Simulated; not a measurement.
# Ta2Ni: densities and their differences, part 2 of 4

For Ta2Ni at its listed geometry, this session asks how the density differs from that of free atoms, which states sit where, how the functional moves the density, how expansion changes the bonding charge and how the density follows a moved atom.

DFT r2SCAN, scalar-relativistic, plane waves, PAW. The steps go on from the part before.

## (5) The same cell with PBEsol

Contents of input.yaml:

```yaml
crystal:
  lattice:
    - [0.0, 0.0, 4.872]
    - [-3.108, 3.108, 2.436]
    - [-3.108, -3.108, 2.436]
  atoms:
    - { symbol: Ta, position: [0.158, 0.5, 0.184] }
    - { symbol: Ta, position: [0.342, 0.816, 0.5] }
    - { symbol: Ta, position: [0.842, 0.5, 0.816] }
    - { symbol: Ta, position: [0.658, 0.184, 0.5] }
    - { symbol: Ni, position: [0.25, 0.0, 0.0] }
    - { symbol: Ni, position: [0.75, 0.0, 0.0] }
magnetization:
  spin_polarized: true
basis:
  ecutwfc: 420
  fft_grid_basis: typed
kpoints:
  mp_grid: { grid: [10, 10, 10] }
hamiltonian:
  xc: pbesol
  pseudopotentials: { kind: paw }
scf:
  occupations: { method: gaussian, width: 0.05 }
output:
  forces: true
  stress: true
  eigenvalues: true
  bader: true
  write_density: true
  volumetric_format: npy
  populations: true
```

Launch:

```bash
$ dft run input.yaml --threads 2 --pin off --max-ram 4096MiB --backend cpu --events-out ev --progress --plain --runs-dir out
```

Output:

```text
Warning: RAYON_NUM_THREADS=2 ignored (pool sized by the plan → 2); use --threads N
band count auto-derived: 58 (N_el = 88.0; filled up to band 44; 53 by the electrons, moments and atoms)
Engine: dft, aarch64-unknown-linux-gnu
Pseudopotentials: kind: paw
Pseudopotential: Ta, paw, valence charge 13, recommended cutoff 420 eV (normal), Ta.paw
Pseudopotential: Ni, paw, valence charge 18, recommended cutoff 420 eV (normal), Ni.paw
Functional definition: PBEsol
  exchange = pbesol_x
  correlation = pbesol_c
Crystal: 6 atoms, lattice volume = 94.124 Å³
Basis set: ecut = 420 eV, 1841 PW (Γ), exchange–correlation on 72×72×72 points (8 copies of the dense FFT grid, shifted against one another)
Bands: 58, of which v1, the nominal top of the filled ones, is band 44 counted from 1 (43 counted from 0)
Symmetry: 16 space group operations
Space group: I4/mcm (ITA 140), of the structure as read, at distance tolerance 4.5e-5 Å
k-points: 102 of 1000
Non-local potential: Ta, projectors of the file, l = 0: 3, l = 1: 2, l = 2: 2, l = 3: 1
Non-local potential: Ni, projectors of the file, l = 0: 3, l = 1: 2, l = 2: 3, l = 3: 1
PAW form: soft (Blöchl's): semilocal exchange-correlation on the pseudo side does not see the compensation charge
PAW frozen core: Ta, regenerated for the run's functional, and the local potential with it (the file was generated under x = pbe(κ = 0.804, μ = 0.2195149727645171), c = pbe(β = 0.06672455060314922))
PAW frozen core: Ni, regenerated for the run's functional, and the local potential with it (the file was generated under x = pbe(κ = 0.804, μ = 0.2195149727645171), c = pbe(β = 0.06672455060314922))
PAW one-centre angular grid: Ta, 590 points (default); XC on 64 Gauss nodes
PAW one-centre angular grid: Ni, 590 points (default); XC on 64 Gauss nodes
Initial density: superposition of atomic densities (chi_scale 0.1, normalization cell, long waves kept (reshape's long-wave potential 0.00 eV rms))
Initial wavefunctions: pseudopotential atomic-orbital guess
Functional: x = pbesol(κ = 0.804, μ = 0.12345679012345678), c = pbesol(β = 0.046)
SCF iter   1: F=—  HF=-50839.812082 eV  |F-HF|=—  |Δ(HF+E_count)|=         —  Δρ=9.89e-2 (↑9.89e-2 ↓9.89e-2)  dr2=2.74e1  dr2_m=0.00e0  M=0.000 μB ∫|m|=0.000 μB  β_m=0.30  ethr=3.10e-3  ⟨swp⟩=4.9  Hψ=18149  notcnv=0  defer=99
preconditioner: auto → Kerker (q_TF=auto, 2.698 Å⁻¹)  [metal: Δε(μ)=0.001 eV  Ē_g=5.698 eV  σ=0.050 eV  W_gap=0.01  n_scr=34 (ndim 8)  ℏωp=24.2 eV  f_vac=0.000  D(μ)=4.51/eV (n_scr^D=38)]
spin=Collinear: Kerker preconditioning applied to the charge; magnetization (m = ρ↑ − ρ↓) channel mixes plain (no charge-response kernel on spin).
SCF iter   2: F=—  HF=-50839.637303 eV  |F-HF|=—  |Δ(HF+E_count)|=   1.75e-1  Δρ=8.51e-2 (↑8.51e-2 ↓8.51e-2)  dr2=2.11e1  dr2_m=0.00e0  M=0.000 μB ∫|m|=0.000 μB  β_m=0.23  ethr=3.10e-3  ⟨swp⟩=3.8  Hψ=13227  notcnv=0  defer=794
SCF iter   3: F=—  HF=-50837.691846 eV  |F-HF|=—  |Δ(HF+E_count)|=    1.95e0  Δρ=1.81e-2 (↑1.81e-2 ↓1.81e-2)  dr2=1.22e0  dr2_m=0.00e0  M=0.000 μB ∫|m|=0.000 μB  β_m=0.41  ethr=3.10e-3  ⟨swp⟩=2.5  Hψ=11294  notcnv=0  defer=767
SCF iter   4: F=—  HF=-50831.104381 eV  |F-HF|=—  |Δ(HF+E_count)|=    6.59e0  Δρ=8.32e-2 (↑8.32e-2 ↓7.90e-2)  dr2=1.65e-1  dr2_m=5.61e0  M=8.434 μB ∫|m|=8.434 μB  ethr=1.39e-3  ⟨swp⟩=2.9  Hψ=9332  notcnv=0  defer=774
Mixer restart at iter 4: flushing history
SCF iter   5: F=—  HF=-50836.066068 eV  |F-HF|=—  |Δ(HF+E_count)|=         —  Δρ=5.45e-2 (↑5.28e-2 ↓5.45e-2)  dr2=1.13e-1  dr2_m=2.45e0  M=2.620 μB ∫|m|=2.621 μB  β_m=0.62  ethr=1.87e-4  ⟨swp⟩=4.2  Hψ=23848  notcnv=0  defer=1768
SCF iter   6: F=—  HF=-50837.001829 eV  |F-HF|=—  |Δ(HF+E_count)|=   9.36e-1  Δρ=4.15e-2 (↑4.15e-2 ↓2.20e-2)  dr2=5.46e-1  dr2_m=8.07e-1  M=1.613 μB ∫|m|=1.613 μB  β_m=0.81  ethr=1.28e-4  ⟨swp⟩=2.5  Hψ=19476  notcnv=0  defer=1545
SCF iter   7: F=—  HF=-50838.491268 eV  |F-HF|=—  |Δ(HF+E_count)|=    1.49e0  Δρ=7.93e-2 (↑5.64e-2 ↓7.93e-2)  dr2=1.26e1  dr2_m=1.53e-1  M=0.724 μB ∫|m|=0.726 μB  β_m=0.40  ethr=1.28e-4  ⟨swp⟩=3.8  Hψ=27148  notcnv=0  defer=1530  recentre
SCF iter   8: F=—  HF=-50837.373313 eV  |F-HF|=—  |Δ(HF+E_count)|=    1.12e0  Δρ=1.38e-2 (↑7.98e-3 ↓1.38e-2)  dr2=5.53e-2  dr2_m=9.51e-2  M=0.582 μB ∫|m|=0.583 μB  β_m=0.72  ethr=1.28e-4  ⟨swp⟩=3.0  Hψ=27304  notcnv=0  defer=1526
SCF iter   9: F=—  HF=-50837.424154 eV  |F-HF|=—  |Δ(HF+E_count)|=   5.08e-2  Δρ=3.92e-3 (↑2.74e-3 ↓3.92e-3)  dr2=3.21e-2  dr2_m=6.70e-4  M=0.024 μB ∫|m|=0.040 μB  β_m=0.68  ethr=6.29e-5  ⟨swp⟩=2.3  Hψ=16452  notcnv=0  defer=1527
Mixer restart at iter 9: flushing history
SCF iter  10: F=—  HF=-50837.422899 eV  |F-HF|=—  |Δ(HF+E_count)|=         —  Δρ=1.43e-3 (↑1.43e-3 ↓1.43e-3)  dr2=6.29e-3  dr2_m=0.00e0  M=0.000 μB ∫|m|=0.000 μB  β_m=0.68  ethr=3.64e-5  ⟨swp⟩=4.9  Hψ=11078  notcnv=0  defer=751
SCF iter  11: F=—  HF=-50837.426770 eV  |F-HF|=—  |Δ(HF+E_count)|=   3.87e-3  Δρ=4.35e-3 (↑4.35e-3 ↓4.35e-3)  dr2=5.35e-2  dr2_m=0.00e0  M=0.000 μB ∫|m|=0.000 μB  β_m=0.37  ethr=7.15e-6  ⟨swp⟩=2.0  Hψ=11369  notcnv=0  defer=748  recentre
SCF iter  12: F=—  HF=-50837.422615 eV  |F-HF|=—  |Δ(HF+E_count)|=   4.15e-3  Δρ=5.77e-4 (↑5.77e-4 ↓5.77e-4)  dr2=1.07e-3  dr2_m=0.00e0  M=0.000 μB ∫|m|=0.000 μB  β_m=0.48  ethr=7.15e-6  ⟨swp⟩=2.0  Hψ=9681  notcnv=0  defer=748
SCF iter  13: F=—  HF=-50837.422551 eV  |F-HF|=—  |Δ(HF+E_count)|=   6.46e-5  Δρ=3.49e-5 (↑3.49e-5 ↓3.49e-5)  dr2=2.82e-6  dr2_m=0.00e0  M=0.000 μB ∫|m|=0.000 μB  β_m=0.74  ethr=1.22e-6  ⟨swp⟩=1.4  Hψ=5287  notcnv=0  defer=748
SCF iter  14: F=—  HF=-50837.422549 eV  |F-HF|=—  |Δ(HF+E_count)|=   1.58e-6  Δρ=5.07e-5 (↑5.07e-5 ↓5.07e-5)  dr2=7.57e-6  dr2_m=0.00e0  M=0.000 μB ∫|m|=0.000 μB  β_m=0.74  ethr=3.21e-9  ⟨swp⟩=2.0  Hψ=7209  notcnv=0  defer=748
SCF iter  15: F=-50837.422549 eV  HF=-50837.422549 eV  |F-HF|=1.85e-8  |Δ(HF+E_count)|=   2.64e-7  Δρ=3.07e-6 (↑3.07e-6 ↓3.07e-6)  dr2=3.97e-8  dr2_m=0.00e0  M=0.000 μB ∫|m|=0.000 μB  ethr=1.14e-10  ⟨swp⟩=8.2  Hψ=26459  notcnv=0
SCF 1 converged in 15 iterations: F = -50837.422549 eV  dr2 = 3.97e-8
SCF converged after 15 iterations
Magnetization: 0.0000 μB (44.0000 up, 44.0000 down)
Absolute magnetization: 0.0000 μB (∫|ρ↑−ρ↓|)
Spin contamination: 0.0000 ħ² per cell (⟨S²⟩ above its minimum at these occupations)
Per-site moments (μB) at R_I (Å): [(0.0, 1.0888305468761794), (0.0, 1.0888305468761794), (0.0, 1.0888305468761794), (0.0, 1.0888305468761794), (0.0, 1.00485), (0.0, 1.00485)]
Free energy (F): -50837.422549 eV
Harris-Foulkes:  -50837.422549 eV  (|F-HF|=1.85e-8)
Internal energy: -50837.415457 eV  (E = F + TS)
E sigma→0 (E₀):  -50837.419003 eV
Entropy (-TS):   -0.007092 eV (-1.182 meV/atom)
Fermi energy:    18.604908 eV
--- Per-component energies (eV) ---
  E_band       = -1009.162181
  E_kinetic    = 2025.245235
  E_local      = -10825.451590  (includes V_loc(G=0)·N_el)
  E_nonlocal   = 1324.367279
  E_hartree    = 4493.959742
  E_xc         = -1038.230858
  E_vxc        = -1035.668719  (∫ρ·V_xc dr)
  E_paw        = -36267.240979  (= ΣΔE_a)
  E_vpaw       = -1485.563940  (= ΣTr[D̂ρ^β])
  E_aug_tail   = 0.001637  (compensation charges beyond the density's cutoff)
  E_ewald      = -10551.315087
  E_core_change = 1.249164  (= ΣΔE_core)
  E_smearing   = -0.007092  (= −TS)
  E_closure    = 0.000000  (closes the sum)
  Σ components = -50837.422549   (vs F -50837.422549, Δ=0.00e0)
--- Forces (eV/Å), atoms counted from 1 ---
  atom   1  Ta     0.12833445     0.12833445     0.00000000
  atom   2  Ta    -0.12833445     0.12833445     0.00000000
  atom   3  Ta    -0.12833445    -0.12833445     0.00000000
  atom   4  Ta     0.12833445    -0.12833445     0.00000000
  atom   5  Ni     0.00000000     0.00000000     0.00000000
  atom   6  Ni     0.00000000     0.00000000     0.00000000
  max |Σ_I F_I| component: 3.47e-18 eV/Å
--- Stress (GPa, compression-positive) ---
       -6.379738      -0.000000      -0.000000
       -0.000000      -6.379738      -0.000000
        0.000000       0.000000      -7.494828
  P = ⅓ Tr σ = -6.7514 GPa (-67.514 kbar)
--- Band table (eV; the first three rows and the last of 204) ---
  k-point 0 ↑: bands = ["-84.8725", "-84.8574", "-48.9933", "-48.9478", "-48.8967", "-48.8967", "-45.5187", "-45.3723", "-45.3664", "-45.3664", "-45.3519", "-45.3519", "-15.7672", "-15.7547", "-15.6246", "-15.6246", "-15.5572", "-15.5572", "-15.4352", "-15.3978", "-15.3855", "-15.0756", "-15.0620", "-15.0620", "10.0378", "14.1613", "14.1984", "14.5452", "14.5452", "15.2654", "15.8432", "16.0152", "16.0454", "16.4357", "16.7336", "16.7336", "16.8585", "16.8585", "17.0789", "17.5478", "17.5478", "17.8332", "18.1895", "18.1895", "18.6977", "18.8739", "19.5046", "20.0806", "20.1764", "20.1946", "20.1946", "22.6981", "22.9034", "22.9034", "23.7606", "24.8254", "25.4729", "26.0732"]
  k-point 1 ↑: bands = ["-84.8725", "-84.8574", "-48.9919", "-48.9475", "-48.8985", "-48.8968", "-45.5187", "-45.3723", "-45.3664", "-45.3662", "-45.3519", "-45.3519", "-15.7618", "-15.7568", "-15.6449", "-15.6251", "-15.5559", "-15.5455", "-15.4102", "-15.3958", "-15.3885", "-15.0798", "-15.0786", "-15.0623", "10.1509", "14.0830", "14.2173", "14.6011", "14.6105", "15.1433", "15.8282", "15.8305", "15.9965", "16.3844", "16.7192", "16.8633", "16.8979", "16.9017", "17.0317", "17.5151", "17.5187", "17.8471", "18.0993", "18.2139", "18.7395", "18.8290", "19.5969", "20.1134", "20.1509", "20.1895", "20.2728", "22.7471", "22.7929", "23.0169", "23.7922", "24.9076", "25.2512", "25.6219"]
  k-point 2 ↑: bands = ["-84.8725", "-84.8574", "-48.9881", "-48.9466", "-48.9036", "-48.8968", "-45.5185", "-45.3723", "-45.3665", "-45.3657", "-45.3519", "-45.3519", "-15.7724", "-15.7307", "-15.6848", "-15.6261", "-15.5508", "-15.5204", "-15.4103", "-15.3785", "-15.3562", "-15.1239", "-15.0927", "-15.0633", "10.4816", "13.8856", "14.3752", "14.6550", "14.7534", "14.8402", "15.4781", "15.8107", "15.9515", "16.1539", "16.5967", "16.8723", "16.8756", "17.0163", "17.0526", "17.5099", "17.6099", "17.8655", "17.8861", "18.2946", "18.7094", "18.8161", "19.8359", "20.0641", "20.1794", "20.2222", "20.5546", "22.5384", "22.8658", "23.2145", "23.8775", "24.5326", "24.9453", "25.3820"]
  k-point 101 ↓: bands = ["-84.8649", "-84.8649", "-48.9524", "-48.9524", "-48.9159", "-48.9159", "-45.4455", "-45.4455", "-45.3592", "-45.3592", "-45.3582", "-45.3582", "-15.8166", "-15.8166", "-15.6389", "-15.6389", "-15.4288", "-15.4288", "-15.3641", "-15.3641", "-15.3244", "-15.3244", "-15.0876", "-15.0876", "13.2382", "13.2382", "13.9755", "13.9755", "15.2391", "15.2391", "15.5416", "15.5416", "15.7535", "15.7535", "15.8821", "15.8821", "16.1907", "16.1907", "17.6242", "17.6242", "17.7904", "17.7904", "18.1598", "18.1598", "18.6513", "18.6513", "19.1144", "19.1144", "21.3684", "21.3684", "22.1720", "22.1720", "22.2263", "22.2263", "23.1082", "23.1082", "24.1036", "24.1036"]
--- Löwdin populations: 6 sites ---
  site symbol       q [e]    m [muB]
     0     Ta     12.9571     0.0000
     1     Ta     12.9571     0.0000
     2     Ta     12.9571     0.0000
     3     Ta     12.9571     0.0000
     4     Ni     17.6261     0.0000
     5     Ni     17.6261     0.0000
  spilling = 0.010447 (of n_electrons = 88.000000)
--- Bader charges: 6 sites ---
  site symbol  charge [e]  shift [e]    m [muB]
     0     Ta      0.5605     0.0000     0.0000
     1     Ta      0.5605     0.0000     0.0000
     2     Ta      0.5605     0.0000     0.0000
     3     Ta      0.5605     0.0000     0.0000
     4     Ni     -1.1206     0.0000     0.0000
     5     Ni     -1.1213     0.0000     0.0000
  estimated error of the sums over rays = 6.3e-4 e
```

Wall time 2.3 min (2 threads of Arm Neoverse N1, shared host); peak memory 0.9 GiB.

Density with PBEsol less that of the base run, valid outside the PAW spheres.

The difference in a lattice plane of the grid's cell (edges 4.87 and 5.03 Å, at 0.000 of the third edge), which holds Ni.

Ten even steps from '0' (-107.85 × 10⁻³ e/Å³) to '9' (27.06 × 10⁻³ e/Å³):
```
888885225788888885225788
878886666678878886666678
877888888888877888888888
887788888888887788888888
888888877777888888877777
788888887777788888887777
788888888777788888888777
888888888877888888888877
888888888888888888888888
888888788888888888788888
888888888888888888888888
877888888888877888888888
777788888888777788888888
777778888888777778888888
877777888888877777888888
888888888778888888888778
888888888877888888888877
887666668887887666668887
888752258888888752258888
788983038988788983038988
```
Columns run along the first of these edges and rows up along the second, over one cell in 24 and 20 even steps from the bottom left corner. Atoms in the plane (fractional): Ni at (0.25, 0.00), Ni at (0.75, 0.00).

How does the change of level move the electrons?

- PBEsol has more density at the edge of the Ta core regions (up to 0.01 e/Å³) and less 1.8 Å from a Ta nucleus (by 0.008 e/Å³).
- Bader charges are Ta +0.64 and Ni −1.28 e with r2SCAN and Ta +0.56 and Ni −1.12 e with PBEsol.

[end of part 2 of 4]
